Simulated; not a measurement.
# SnSe2: rattled cells, part 2 of 3

The task, for SnSe2: see what random moves of the atoms cost.

DFT PBE+D3(BJ), scalar-relativistic, plane waves, PAW. The steps go on from the part before.

**7. At rms move = 0.458 Å**

The COD entry's cell or inner coordinates are ideal or old and differ from later refinements, so a difference from it is no clean test against experiment.

input.yaml

```yaml
crystal:
  lattice:
    - [1.7470806491, -3.2407486162, -6.4917108625]
    - [2.0383655033, -3.1473611674, 6.5319300484]
    - [-7.9640330172, -0.2269798962, -0.1808841819]
  atoms:
    - { symbol: Sn, position: [0.5246617678, 0.4975807972, 0.5505269062] }
    - { symbol: Sn, position: [-0.0200643185, 0.0188530771, 0.5090659717] }
    - { symbol: Sn, position: [0.4712141745, 0.4622629601, -0.0001833623] }
    - { symbol: Sn, position: [0.0639307027, 0.0481827684, -0.0705350606] }
    - { symbol: Se, position: [-0.0437211257, 0.2760450121, 0.262270473] }
    - { symbol: Se, position: [0.5743194861, 0.7617623886, 0.3189879288] }
    - { symbol: Se, position: [0.0135160095, 0.306285902, 0.8206612609] }
    - { symbol: Se, position: [0.5815055629, 0.8151081863, 0.8358084626] }
    - { symbol: Se, position: [1.0189471879, 0.7342261811, 0.2605695632] }
    - { symbol: Se, position: [0.3864448079, 0.1459300327, 0.1414394188] }
    - { symbol: Se, position: [0.9632591654, 0.7541971196, 0.690597093] }
    - { symbol: Se, position: [0.4659865794, 0.1795655747, 0.6807913447] }
basis:
  ecutwfc: 420
kpoints:
  mp_grid: { grid: [6, 6, 6] }
hamiltonian:
  xc: pbe
  dispersion: d3bj
scf:
  occupations: { method: gaussian, width: 0.05 }
output:
  forces: true
  stress: true
  eigenvalues: true
```

Command:

```
> dft run input.yaml --threads 2 --pin off --max-ram 5120MiB --backend cpu --events-out ev --progress --plain --runs-dir out
```

Log (excerpt; [...] marks lines left out):

```text
Warning: RAYON_NUM_THREADS=2 ignored (pool sized by the plan → 2); use --threads N
[...]
Pseudopotentials: kind: paw
Pseudopotential: Sn, paw, valence charge 14, recommended cutoff 420 eV (normal), Sn.paw
Pseudopotential: Se, paw, valence charge 16, recommended cutoff 420 eV (normal), Se.paw
Functional definition: PBE
[...]
Crystal: 12 atoms, lattice volume = 336.698 Å³
[...]
  atom   5  Se    -0.28402615    -0.20133162    -0.55479822
  atom   6  Se    -1.15780484     1.99858037     2.69834605
  atom   7  Se     0.44592620    -0.85987347     0.76392676
  atom   8  Se    -1.15889969    -0.01636317     0.23095308
[...]
--- Stress (GPa, compression-positive) ---
        4.615582       3.778022      -3.192400
        3.778021      11.074198      -0.289881
       -3.192401      -0.289880       5.218317
  P = ⅓ Tr σ = 6.9694 GPa (69.694 kbar)
--- Band table (eV; the first three rows and the last of 112) ---
[...]
```

Wall time 3.3 min (2 threads of Arm Neoverse V2, shared host); peak memory 2.6 GiB.

**8. At rms move = 0.485 Å**

input.yaml

```yaml
crystal:
  lattice:
    - [1.8224450121, -3.3155784925, -6.1653282401]
    - [1.9653226265, -3.2462000626, 6.1723797518]
    - [-7.523697619, 0.0299284858, -0.0887251775]
  atoms:
    - { symbol: Sn, position: [0.5021743796, 0.483717372, 0.4825682235] }
    - { symbol: Sn, position: [-0.0410932248, 0.0246004615, 0.4149740669] }
    - { symbol: Sn, position: [0.4205739853, 0.4188535367, -0.0312856848] }
    - { symbol: Sn, position: [-0.0319574066, -0.032877703, -0.0097952034] }
    - { symbol: Se, position: [-0.0011346207, 0.2724691764, 0.3190954162] }
    - { symbol: Se, position: [0.506860437, 0.7609538825, 0.280098906] }
    - { symbol: Se, position: [0.0769705207, 0.3053475725, 0.7968316982] }
    - { symbol: Se, position: [0.5837239539, 0.8190359904, 0.891795979] }
    - { symbol: Se, position: [0.9448628269, 0.7090008397, 0.229227265] }
    - { symbol: Se, position: [0.4965086359, 0.3084723359, 0.2334479148] }
    - { symbol: Se, position: [1.0180447147, 0.6839754586, 0.7355119994] }
    - { symbol: Se, position: [0.5244657981, 0.2464510768, 0.6575294192] }
basis:
  ecutwfc: 420
kpoints:
  mp_grid: { grid: [6, 6, 6] }
hamiltonian:
  xc: pbe
  dispersion: d3bj
scf:
  occupations: { method: gaussian, width: 0.05 }
output:
  forces: true
  stress: true
  eigenvalues: true
  write_density: true
  write_potential: true
  elf: true
  volumetric_format: npy
```

Command:

```
> dft run input.yaml --threads 2 --pin off --max-ram 5120MiB --backend cpu --events-out ev --progress --plain --runs-dir out
```

Log:

```text
[... 35 lines left out ...]
SCF 1 converged in 10 iterations: F = -67843.326396 eV  dr2 = 1.53e-8
SCF converged after 10 iterations
Free energy (F): -67843.326396 eV
Harris-Foulkes:  -67843.326396 eV  (|F-HF|=2.07e-9)
Internal energy: -67843.321930 eV  (E = F + TS)
E sigma→0 (E₀):  -67843.324163 eV
Entropy (-TS):   -0.004466 eV (-0.372 meV/atom)
Fermi energy:    8.972298 eV
--- Per-component energies (eV) ---
  E_band       = -3438.992106
  E_kinetic    = 1737.864548
  E_local      = -25506.620761  (includes V_loc(G=0)·N_el)
  E_nonlocal   = -4891.797830
  E_hartree    = 13044.427993
  E_xc         = -2376.190529
  E_vxc        = -1186.575656  (∫ρ·V_xc dr)
  E_paw        = -31844.884739  (= ΣΔE_a)
  E_vpaw       = 319.282456  (= ΣTr[D̂ρ^β])
  E_aug_tail   = -0.004730  (compensation charges beyond the density's cutoff)
  E_ewald      = -18001.725240
  E_disp       = -4.390641  (pairwise vdW)
  E_smearing   = -0.004466  (= −TS)
  E_closure    = -0.000000  (closes the sum)
  Σ components = -67843.326396   (vs F -67843.326396, Δ=0.00e0)
--- Forces (eV/Å), atoms counted from 1 ---
  atom   1  Sn   -15.96873225    -7.80376772    12.19576366
  atom   2  Sn    -9.83744501     4.21702460    -4.94424430
  atom   3  Sn     1.57244316    -7.25643710    -5.51608687
  atom   4  Sn     1.37093956    -1.85788742    -3.52985915
  atom   5  Se     7.68694293    -6.92810036     8.30211601
  atom   6  Se    -1.32625583    -0.60217595     2.40651643
  atom   7  Se     0.80489169     7.21606242     6.23068586
  atom   8  Se     1.08579756     3.41245044     2.97343805
  atom   9  Se     1.92260424     1.01319657    -4.01521721
  atom  10  Se    14.13359403     7.91651445   -14.48650746
  atom  11  Se     0.33093659    -0.54687258     1.05264998
  atom  12  Se    -1.77571375     1.22001352    -0.66925823
  max |Σ_I F_I| component: 2.09e-5 eV/Å
--- Stress (GPa, compression-positive) ---
       25.710881       1.633044      -1.959943
        1.633044      17.488800      -3.409044
       -1.959943      -3.409044      26.005263
  P = ⅓ Tr σ = 23.0683 GPa (230.683 kbar)
--- Band table (eV; the first three rows and the last of 112) ---
  k-point 0: bands = ["-39.4998", "-39.3914", "-39.3676", "-39.3095", "-39.2645", "-39.2328", "-39.2318", "-39.1801", "-39.1770", "-39.1718", "-39.1471", "-39.1453", "-39.1337", "-39.0478", "-39.0472", "-38.4900", "-38.4805", "-38.4732", "-38.4714", "-38.4113", "-38.3906", "-38.3606", "-38.3509", "-38.3499", "-38.3455", "-38.3299", "-38.3174", "-38.2818", "-38.2728", "-38.2577", "-38.2200", "-38.1692", "-38.1646", "-38.1594", "-38.1577", "-38.0114", "-37.9868", "-37.9413", "-37.8425", "-37.8383", "-14.4033", "-13.9789", "-13.8150", "-13.6356", "-13.6242", "-13.6064", "-13.5232", "-13.4732", "-13.4376", "-13.4216", "-13.3846", "-13.3655", "-13.3441", "-13.3331", "-13.3045", "-13.0910", "-12.9651", "-12.9518", "-12.9269", "-12.9060", "-6.8321", "-5.6814", "-5.1690", "-4.2710", "-4.0137", "-3.7823", "-3.2858", "-2.8681", "0.0327", "1.0824", "1.1854", "1.9802", "3.0412", "3.4143", "4.0080", "4.2623", "5.4252", "5.5882", "5.7978", "5.9354", "6.1711", "6.5792", "7.0600", "7.1211", "7.2249", "7.4870", "7.6692", "7.8711", "8.3150", "8.4487", "8.5378", "8.5805", "8.9943", "9.2022", "9.5065", "9.8263", "11.2224", "11.3172", "11.8452", "12.1143", "12.8888", "13.2926", "13.3670", "13.9298", "14.0504", "14.0847", "14.6112", "14.8890", "15.1795", "16.0207", "16.5144"]
  k-point 1: bands = ["-39.4998", "-39.3914", "-39.3676", "-39.3095", "-39.2645", "-39.2328", "-39.2318", "-39.1801", "-39.1770", "-39.1718", "-39.1471", "-39.1453", "-39.1337", "-39.0478", "-39.0472", "-38.4900", "-38.4805", "-38.4732", "-38.4714", "-38.4113", "-38.3906", "-38.3606", "-38.3509", "-38.3499", "-38.3455", "-38.3299", "-38.3174", "-38.2818", "-38.2728", "-38.2577", "-38.2200", "-38.1692", "-38.1646", "-38.1594", "-38.1577", "-38.0114", "-37.9868", "-37.9413", "-37.8425", "-37.8383", "-14.4030", "-13.9787", "-13.8145", "-13.6356", "-13.6240", "-13.6058", "-13.5237", "-13.4736", "-13.4376", "-13.4208", "-13.3842", "-13.3641", "-13.3459", "-13.3344", "-13.3044", "-13.0913", "-12.9654", "-12.9519", "-12.9271", "-12.9061", "-6.7839", "-5.7194", "-5.2506", "-4.2630", "-3.9888", "-3.7495", "-3.3246", "-2.8749", "0.1691", "1.0999", "1.2749", "2.0169", "3.1478", "3.4644", "3.9497", "4.2803", "5.0363", "5.4060", "5.6969", "5.9379", "6.1152", "6.5509", "6.6887", "7.1416", "7.2515", "7.4399", "7.5661", "7.8315", "8.1906", "8.3427", "8.5694", "8.8342", "9.0937", "9.4886", "9.8104", "10.2171", "11.2985", "11.4682", "11.9855", "12.2173", "12.9084", "13.2242", "13.3332", "13.8891", "14.1483", "14.3461", "14.5345", "14.9014", "15.1817", "15.9901", "16.0374"]
  k-point 2: bands = ["-39.4998", "-39.3914", "-39.3676", "-39.3095", "-39.2645", "-39.2328", "-39.2318", "-39.1801", "-39.1770", "-39.1718", "-39.1471", "-39.1453", "-39.1337", "-39.0478", "-39.0472", "-38.4900", "-38.4805", "-38.4732", "-38.4714", "-38.4113", "-38.3906", "-38.3606", "-38.3509", "-38.3499", "-38.3455", "-38.3299", "-38.3174", "-38.2818", "-38.2728", "-38.2577", "-38.2200", "-38.1692", "-38.1646", "-38.1594", "-38.1577", "-38.0114", "-37.9868", "-37.9413", "-37.8425", "-37.8383", "-14.4022", "-13.9785", "-13.8134", "-13.6357", "-13.6236", "-13.6045", "-13.5246", "-13.4742", "-13.4374", "-13.4192", "-13.3832", "-13.3606", "-13.3494", "-13.3377", "-13.3043", "-13.0921", "-12.9659", "-12.9521", "-12.9275", "-12.9064", "-6.6638", "-5.8247", "-5.4077", "-4.2052", "-3.9520", "-3.6837", "-3.4291", "-2.8912", "0.4528", "1.2128", "1.4287", "2.0971", "3.3482", "3.5555", "3.7372", "4.3793", "4.6576", "5.0145", "5.4662", "5.7354", "5.9879", "6.1516", "6.4902", "6.9314", "7.0131", "7.3281", "7.5836", "7.9694", "8.1391", "8.3755", "8.6302", "8.9736", "9.4092", "10.0341", "10.3518", "10.9089", "11.5019", "11.6798", "12.0208", "12.3745", "12.9382", "13.0832", "13.3954", "13.9157", "14.1797", "14.5298", "14.8870", "14.9572", "15.2006", "15.7959", "15.9544"]
  k-point 111: bands = ["-39.4998", "-39.3914", "-39.3676", "-39.3095", "-39.2645", "-39.2328", "-39.2318", "-39.1801", "-39.1770", "-39.1718", "-39.1471", "-39.1453", "-39.1337", "-39.0478", "-39.0472", "-38.4900", "-38.4805", "-38.4732", "-38.4714", "-38.4113", "-38.3906", "-38.3606", "-38.3509", "-38.3499", "-38.3455", "-38.3299", "-38.3174", "-38.2818", "-38.2728", "-38.2577", "-38.2200", "-38.1692", "-38.1646", "-38.1594", "-38.1577", "-38.0114", "-37.9868", "-37.9413", "-37.8425", "-37.8383", "-14.4019", "-13.9783", "-13.8129", "-13.6355", "-13.6236", "-13.6038", "-13.5251", "-13.4745", "-13.4373", "-13.4184", "-13.3826", "-13.3584", "-13.3510", "-13.3401", "-13.3043", "-13.0924", "-12.9663", "-12.9522", "-12.9277", "-12.9066", "-6.5015", "-5.9235", "-5.4352", "-4.2747", "-3.8918", "-3.8388", "-3.5656", "-2.9358", "0.6745", "1.4921", "1.7871", "2.3632", "3.4784", "3.8486", "4.2028", "4.5958", "4.6799", "5.1589", "5.2692", "5.5518", "5.6854", "5.8754", "6.3246", "6.4349", "6.5835", "6.7882", "7.1900", "7.2538", "7.5138", "7.9966", "8.0776", "8.8049", "9.2109", "9.9534", "10.4400", "11.0546", "12.0184", "12.2517", "12.7414", "13.2580", "13.3831", "13.9473", "14.1950", "14.3745", "14.7873", "14.9254", "15.1361", "15.4530", "15.6002", "16.1812", "16.2925"]
```

Run time: 4.5 min. Hardware: 2 threads of Arm Neoverse V2, shared host; peak memory 2.4 GiB.

Density in a lattice plane of the grid's cell (edges 7.25 and 7.52 Å, at 0.507 of the third edge), which holds Sn and Se.

Ten even steps from ' ' (0.02 e/Å³) to '@' (32.75 e/Å³):
```
                                                
                                    ....        
                                    ..::        
                                                
                                                
          ::==::                                
        ..##@@--                                
        ..--::                                  
                      ......                    
                    ..--==::                    
                    ..----..                    
                      ..                        
                                    ....        
              ..::..              ::%%##..      
            ..##@@::              --##==        
            ::**==..                ..          
                                                
                                                
                                                
                      ....                      
```
Columns run along the first of these edges and rows up along the second, over one cell in 24 and 20 even steps from the bottom left corner. Atoms in the plane (fractional): Sn at (0.48, 0.48), Se at (0.76, 0.28), Se at (0.31, 0.23), Se at (0.25, 0.66).

ELF in the same plane.

Ten even steps from ' ' (0.00) to '@' (0.88):
```
++..        ..::----::..::::::==##%%@@@@@@@@@@%%
++..      ..--==--------::::==##@@@@%%##%%@@@@%%
--      ::==++****++==--::::++%%@@%%****%%@@@@%%
..  ..--**##%%%%%%##++--..::++%%%%%%%%%%@@@@%%++
  ..==##%%%%%%%%%%##++::....==##%%%%@@@@@@%%++..
  ==##%%%%**==++####**--::::--++####%%##**==..  
::##@@@@##--..==##%%**==----====++++==--..      
--##@@@@%%++++##%%##==----------==--..          
::**@@@@@@%%%%%%##==::..  ..::------..          
  --##%%####**++----..      ::----==------::..  
  ..::----::::::::::      ..::--++**########++::
..        ..::====--::..::----==##%%%%%%%%%%%%++
--      --++########**++--::--**%%%%##**%%@@@@##
--    ==%%@@%%**++##%%##==..==##%%++::--##@@@@%%
..  ::##@@@@##::..++%%##--..++%%%%==::==%%@@@@**
    ==@@@@@@##--==##%%**::::**%%%%####%%@@%%##--
    ==%%@@@@%%##%%%%##==::--++%%%%%%####**==::  
    ::**%%%%%%%%%%**--::::::--++**++--::....    
      ::==++++++==--::....::::::::::::::--====::
::        ..::----::..  ..::::::--++##%%%%%%%%**
```
Columns run along the first of these edges and rows up along the second, over one cell in 24 and 20 even steps from the bottom left corner. Atoms in the plane (fractional): Sn at (0.48, 0.48), Se at (0.76, 0.28), Se at (0.31, 0.23), Se at (0.25, 0.66).

Both are smooth fields of the valence electrons: close to the nuclei they are not physical.

Outside the cores ELF peaks at 0.89 beside Se, off the lines to its neighbours, 0.9 Å from Se; 0.85 in the shell around Se, 0.8 Å from Se; 0.81 on the Se–Sn line, 0.8 Å from Se.

(Continued in part 3 of 3.)
